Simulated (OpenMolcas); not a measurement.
# Rh⁴⁺ among point charges: CASSCF and CASPT2 levels and susceptibility, part 2 of 2

How does a field of 6 point charges split the states of Rh⁴⁺, and what χT follows?

OpenMolcas 26.06; ANO-RCC-VDZP, DKH2, active space 5 electrons in 5 orbitals (4d), orbitals: per spin and parity. Surroundings: 6 point charges of -1.7 e arranged as a tetragonal octahedron (D4h), 1.89 Å from the ion, with the axial distance 2.136 Å. Earlier steps stand in the parts before.

## (7) CASPT2: IPEA 0.25, imaginary shift 0.1 (closed shells correlated: 4s 4p)

The input, a.inp:

```
>>> COPY JOB001 $Project.JobIph
&CASPT2
Multistate=1 1
Frozen=8 6
IPEA=0.25
Imaginary=0.1
MaxIter=60
WThr=0.0 0.3 0.05
PrWF=0.5
NoMix
>>> COPY JOB002 $Project.JobIph
&CASPT2
Multistate=24 1 2 3 4 5 6 7 8 9 10 11 12 13 14 15 16 17 18 19 20 21 22
23 24
NoMult
Frozen=8 6
IPEA=0.25
Imaginary=0.1
MaxIter=60
WThr=0.0 0.3 0.05
PrWF=0.5
NoMix
>>> COPY JOB003 $Project.JobIph
&CASPT2
Multistate=75 1 2 3 4 5 6 7 8 9 10 11 12 13 14 15 16 17 18 19 20 21 22
23 24 25 26 27 28 29 30 31 32 33 34 35 36 37 38 39 40 41 42 43 44 45 46
47 48 49 50 51 52 53 54 55 56 57 58 59 60 61 62 63 64 65 66 67 68 69 70
71 72 73 74 75
NoMult
Frozen=8 6
IPEA=0.25
Imaginary=0.1
MaxIter=60
WThr=0.0 0.3 0.05
PrWF=0.5
NoMix
```

Started as:

```
$ OMP_NUM_THREADS=1 MOLCAS_MEM=1689 MOLCAS_PROJECT=a pymolcas a.inp > a.log
```

The log of the run:

```text
Orbital specifications:
      -----------------------

      Symmetry species                           1   2
                                                ag  au
      Frozen orbitals                            8   6
      Inactive orbitals                          1   3
      Active orbitals                            5   0
      Secondary orbitals                         7  13
      Deleted orbitals                           0   0
      Number of basis functions                 21  22
Type of calculation                        SS-CASPT2
      Fock operator                              state-specific
      IPEA shift                                 0.25
      Real shift                                 0.00
      Imaginary shift                            0.10
      The input orbitals will be transformed to quasi-canonical
Reference energy:       -4787.9538309093
      E2 (Non-variational):      -0.2354922747
      Shift correction:          -0.0000982597
      E2 (Variational):          -0.2355905344
      Total energy:           -4788.1894214437
      Residual norm:              0.0000001985
      Reference weight:           0.95542
      Contributions to the CASPT2 correlation energy
      Active & Virtual Only:         -0.0511063352
      One Inactive Excited:          -0.1200079758
      Two Inactive Excited:          -0.0643779637
::    CASPT2 Root  1     Total energy:  -4788.18942144
Orbital specifications:
      -----------------------

      Symmetry species                           1   2
                                                ag  au
      Frozen orbitals                            8   6
      Inactive orbitals                          1   3
      Active orbitals                            5   0
      Secondary orbitals                         7  13
      Deleted orbitals                           0   0
      Number of basis functions                 21  22
Type of calculation                        SS-CASPT2
      Fock operator                              state-specific
      IPEA shift                                 0.25
      Real shift                                 0.00
      Imaginary shift                            0.10
      The input orbitals will be transformed to quasi-canonical
Reference energy:       -4787.8385396807
      E2 (Non-variational):      -0.2433077719
      Shift correction:          -0.0001038609
      E2 (Variational):          -0.2434116329
      Total energy:           -4788.0819513135
      Residual norm:              0.0000001222
      Reference weight:           0.95424
      Contributions to the CASPT2 correlation energy
      Active & Virtual Only:         -0.0545636016
      One Inactive Excited:          -0.1209026640
      Two Inactive Excited:          -0.0678415064
Reference energy:       -4787.8381162708
      E2 (Non-variational):      -0.2454922706
      Shift correction:          -0.0001103194
      E2 (Variational):          -0.2456025900
      Total energy:           -4788.0837188609
      Residual norm:              0.0000002266
      Reference weight:           0.95329
      Contributions to the CASPT2 correlation energy
      Active & Virtual Only:         -0.0553225762
      One Inactive Excited:          -0.1224733869
      Two Inactive Excited:          -0.0676963075
::    CASPT2 Root  1     Total energy:  -4788.08195131
::    CASPT2 Root  2     Total energy:  -4788.08371886
::    CASPT2 Root  3     Total energy:  -4788.08371886
::    CASPT2 Root  4     Total energy:  -4788.06836423
::    CASPT2 Root  5     Total energy:  -4788.06836422
::    CASPT2 Root  6     Total energy:  -4788.06520638
::    CASPT2 Root  7     Total energy:  -4788.06224622
::    CASPT2 Root  8     Total energy:  -4788.06085558
::    CASPT2 Root  9     Total energy:  -4788.06019364
::    CASPT2 Root 10     Total energy:  -4788.04907503
::    CASPT2 Root 11     Total energy:  -4788.04907504
::    CASPT2 Root 12     Total energy:  -4788.04207474
::    CASPT2 Root 13     Total energy:  -4788.03803838
::    CASPT2 Root 14     Total energy:  -4788.03549987
::    CASPT2 Root 15     Total energy:  -4788.02405274
::    CASPT2 Root 16     Total energy:  -4788.02405273
::    CASPT2 Root 17     Total energy:  -4788.01919501
::    CASPT2 Root 18     Total energy:  -4787.98075366
::    CASPT2 Root 19     Total energy:  -4787.97891372
::    CASPT2 Root 20     Total energy:  -4787.97891373
::    CASPT2 Root 21     Total energy:  -4787.97841592
::    CASPT2 Root 22     Total energy:  -4787.96446863
::    CASPT2 Root 23     Total energy:  -4787.95216887
::    CASPT2 Root 24     Total energy:  -4787.95216887
Orbital specifications:
      -----------------------

      Symmetry species                           1   2
                                                ag  au
      Frozen orbitals                            8   6
      Inactive orbitals                          1   3
      Active orbitals                            5   0
      Secondary orbitals                         7  13
      Deleted orbitals                           0   0
      Number of basis functions                 21  22
Type of calculation                        SS-CASPT2
      Fock operator                              state-specific
      IPEA shift                                 0.25
      Real shift                                 0.00
      Imaginary shift                            0.10
      The input orbitals will be transformed to quasi-canonical
Reference energy:       -4787.7926578546
      E2 (Non-variational):      -0.2443528489
      Shift correction:          -0.0001012398
      E2 (Variational):          -0.2444540887
      Total energy:           -4788.0371119433
      Residual norm:              0.0000004414
      Reference weight:           0.95452
      Contributions to the CASPT2 correlation energy
      Active & Virtual Only:         -0.0536122772
      One Inactive Excited:          -0.1240350093
      Two Inactive Excited:          -0.0667055624
Reference energy:       -4787.7858760677
      E2 (Non-variational):      -0.2444022322
      Shift correction:          -0.0001025074
      E2 (Variational):          -0.2445047396
      Total energy:           -4788.0303808073
      Residual norm:              0.0000005222
      Reference weight:           0.95424
      Contributions to the CASPT2 correlation energy
      Active & Virtual Only:         -0.0525144685
      One Inactive Excited:          -0.1267199297
      Two Inactive Excited:          -0.0651678340
::    CASPT2 Root  1     Total energy:  -4788.03711194
::    CASPT2 Root  2     Total energy:  -4788.03038081
::    CASPT2 Root  3     Total energy:  -4788.03038081
::    CASPT2 Root  4     Total energy:  -4788.01864966
::    CASPT2 Root  5     Total energy:  -4788.02057022
::    CASPT2 Root  6     Total energy:  -4788.01824044
::    CASPT2 Root  7     Total energy:  -4788.01824045
::    CASPT2 Root  8     Total energy:  -4788.01751118
::    CASPT2 Root  9     Total energy:  -4788.01171191
::    CASPT2 Root 10     Total energy:  -4788.01171191
::    CASPT2 Root 11     Total energy:  -4788.01169702
::    CASPT2 Root 12     Total energy:  -4788.00944231
::    CASPT2 Root 13     Total energy:  -4788.00176289
::    CASPT2 Root 14     Total energy:  -4788.00153687
::    CASPT2 Root 15     Total energy:  -4788.00153687
::    CASPT2 Root 16     Total energy:  -4787.99797540
::    CASPT2 Root 17     Total energy:  -4787.99749420
::    CASPT2 Root 18     Total energy:  -4787.99555762
::    CASPT2 Root 19     Total energy:  -4787.99397507
::    CASPT2 Root 20     Total energy:  -4787.99397507
::    CASPT2 Root 21     Total energy:  -4787.98628712
::    CASPT2 Root 22     Total energy:  -4787.98511559
::    CASPT2 Root 23     Total energy:  -4787.98511558
::    CASPT2 Root 24     Total energy:  -4787.97681347
::    CASPT2 Root 25     Total energy:  -4787.97615156
::    CASPT2 Root 26     Total energy:  -4787.97083849
::    CASPT2 Root 27     Total energy:  -4787.97083848
::    CASPT2 Root 28     Total energy:  -4787.96727004
::    CASPT2 Root 29     Total energy:  -4787.96926301
::    CASPT2 Root 30     Total energy:  -4787.97053639
```

This run: 7 s of run time, 1 thread of Arm Neoverse V1, shared host.

SS-CASPT2: lowest energy less the reference's lowest, -0.2356 hartree; reference weights 0.945 to 0.955.

Spin-free states, with their symmetry labels:

```csv
state,degeneracy,E (cm-1),free-ion L (%)
6A1,1,0,S (100)
4E,2,23199,G (66)
4A2,1,23587,G (68)
4E,2,26569,G (89)
4B1,1,27262,G (95)
4B2,1,27912,G (100)
4A1,1,28217,G (100)
4A1,1,28362,G (100)
4E,2,30802,D (70)
4B1,1,32339,D (91)
4B2,1,33225,D (99)
2B2,1,33428,I (47)
4A1,1,33782,D (100)
2E,2,34905,I (57)
4E,2,36294,P (65)
2B1,1,37059,I (73)
4A2,1,37360,P (68)
2A2,1,37480,I (75)
2E,2,37570,I (70)
2B2,1,37730,I (69)
2E,2,39003,I (81)
2A1,1,39006,I (83)
2B1,1,39501,I (81)
2A1,1,41186,I (99)
```

With spin-orbit coupling:

| E (cm-1) | Degeneracy | Label | 2S+1 | g |
| --- | --- | --- | --- | --- |
| 0 | 2 | E1/2 | 6 | 2.00 5.99 5.99 |
| 3 | 2 | E3/2 | 6 | 0.47 0.47 5.95 |
| 10 | 2 | E3/2 | 6 | 0.47 0.47 9.94 |
| 22480 | 2 | E1/2 | 4 | 3.05 3.05 4.78 |
| 22560 | 2 | E3/2 | 4 | 0.37 3.48 3.48 |
| 22940 | 2 | E1/2 | 4 | 1.14 1.82 1.82 |
| 23310 | 2 | E3/2 | 4 | 0.11 2.55 2.55 |
| 23670 | 2 | E3/2 | 4 | 0.76 0.76 2.00 |
| 24000 | 2 | E1/2 | 4 | 1.38 2.73 2.73 |
| 25890 | 2 | E3/2 | 4 | 2.07 2.31 2.31 |
| 26220 | 2 | E3/2 | 4 | 2.38 3.43 3.43 |
| 26420 | 2 | E1/2 | 4 | 0.60 0.60 2.93 |
| 27040 | 2 | E1/2 | 4 | 0.07 0.07 8.11 |
| 27200 | 2 | E1/2 | 4 | 0.18 0.18 4.05 |
| 27250 | 2 | E3/2 | 4 | 1.43 3.54 3.54 |
| 27870 | 2 | E3/2 | 4 | 2.17 4.87 4.87 |
| 27990 | 2 | E1/2 | 4 | 0.04 0.04 7.84 |
| 28100 | 2 | E1/2 | 4 | 1.50 3.37 3.37 |
| 28170 | 2 | E3/2 | 4 | 0.10 0.10 5.99 |
| 28340 | 2 | E3/2 | 4 | 0.13 0.13 5.75 |
| 28470 | 2 | E1/2 | 4 | 2.23 3.65 3.65 |
| 29760 | 2 | E1/2 | 4 | 3.18 3.18 3.58 |
| 30310 | 2 | E1/2 | 4 | 0.15 3.06 3.06 |
| 30860 | 2 | E3/2 | 4 | 1.26 1.26 2.74 |

Powder χT (cm³ K/mol): 3.74 at 2 K, 4.15 at 5 K, 4.29 at 10 K, 4.34 at 20 K, 4.36 at 50 K, 4.36 at 100 K, 4.36 at 150 K, 4.36 at 200 K, 4.36 at 250 K, 4.36 at 300 K.

## (8) The methods side by side

A. CASSCF
B. SS-CASPT2, IPEA 0.25, imaginary shift 0.1 (closed shells correlated: 4s 4p)

| method | ground state | first gap with spin-orbit (cm-1) | χT at 300 K |
| --- | --- | --- | --- |
| A | 6A1 | 3.6 | 4.37 |
| B | 6A1 | 3.0 | 4.36 |

## (9) What came out

This closing draws on all 2 parts.

| quantity | value |
| --- | --- |
| method | SS-CASPT2, IPEA 0.25, imaginary shift 0.1 (closed shells correlated: 4s 4p) |
| spin-free ground state | 6A1, 1-fold in its orbital part |
| lowest level | 2-fold E1/2, g = 2.00, 5.99, 5.99 |
| next level | 3.0 cm⁻¹ |
| χT at 300 K | 4.36 cm³ K/mol |
| effective moment at 300 K | 5.91 μB |

Cost by method:

```
                                              method  time of its own steps  time with the reference
                                           A. CASSCF                   24 s                     24 s
B. SS-CASPT2, IPEA 0.25, imaginary shift 0.1, +4s 4p                    7 s                     31 s
```

Times are of one thread on a shared host.

The spin-free ground state (6A1) comes to 100 % from free-ion S terms and keeps the highest spin of the shell. χT at 300 K is 4.36, against 4.39 cm³ K/mol for the spin alone, as a half-filled shell (L = 0) has no orbital moment. An active space of the d shell alone favours high spin; real ions in strong fields can be low spin. The field of point charges can differ much from that of real complexes. With metal d orbitals alone active, the gaps between spin states are rough; where two lie within a few thousand cm-1, their order is open. This is an electrostatic model: the charges have no orbitals.
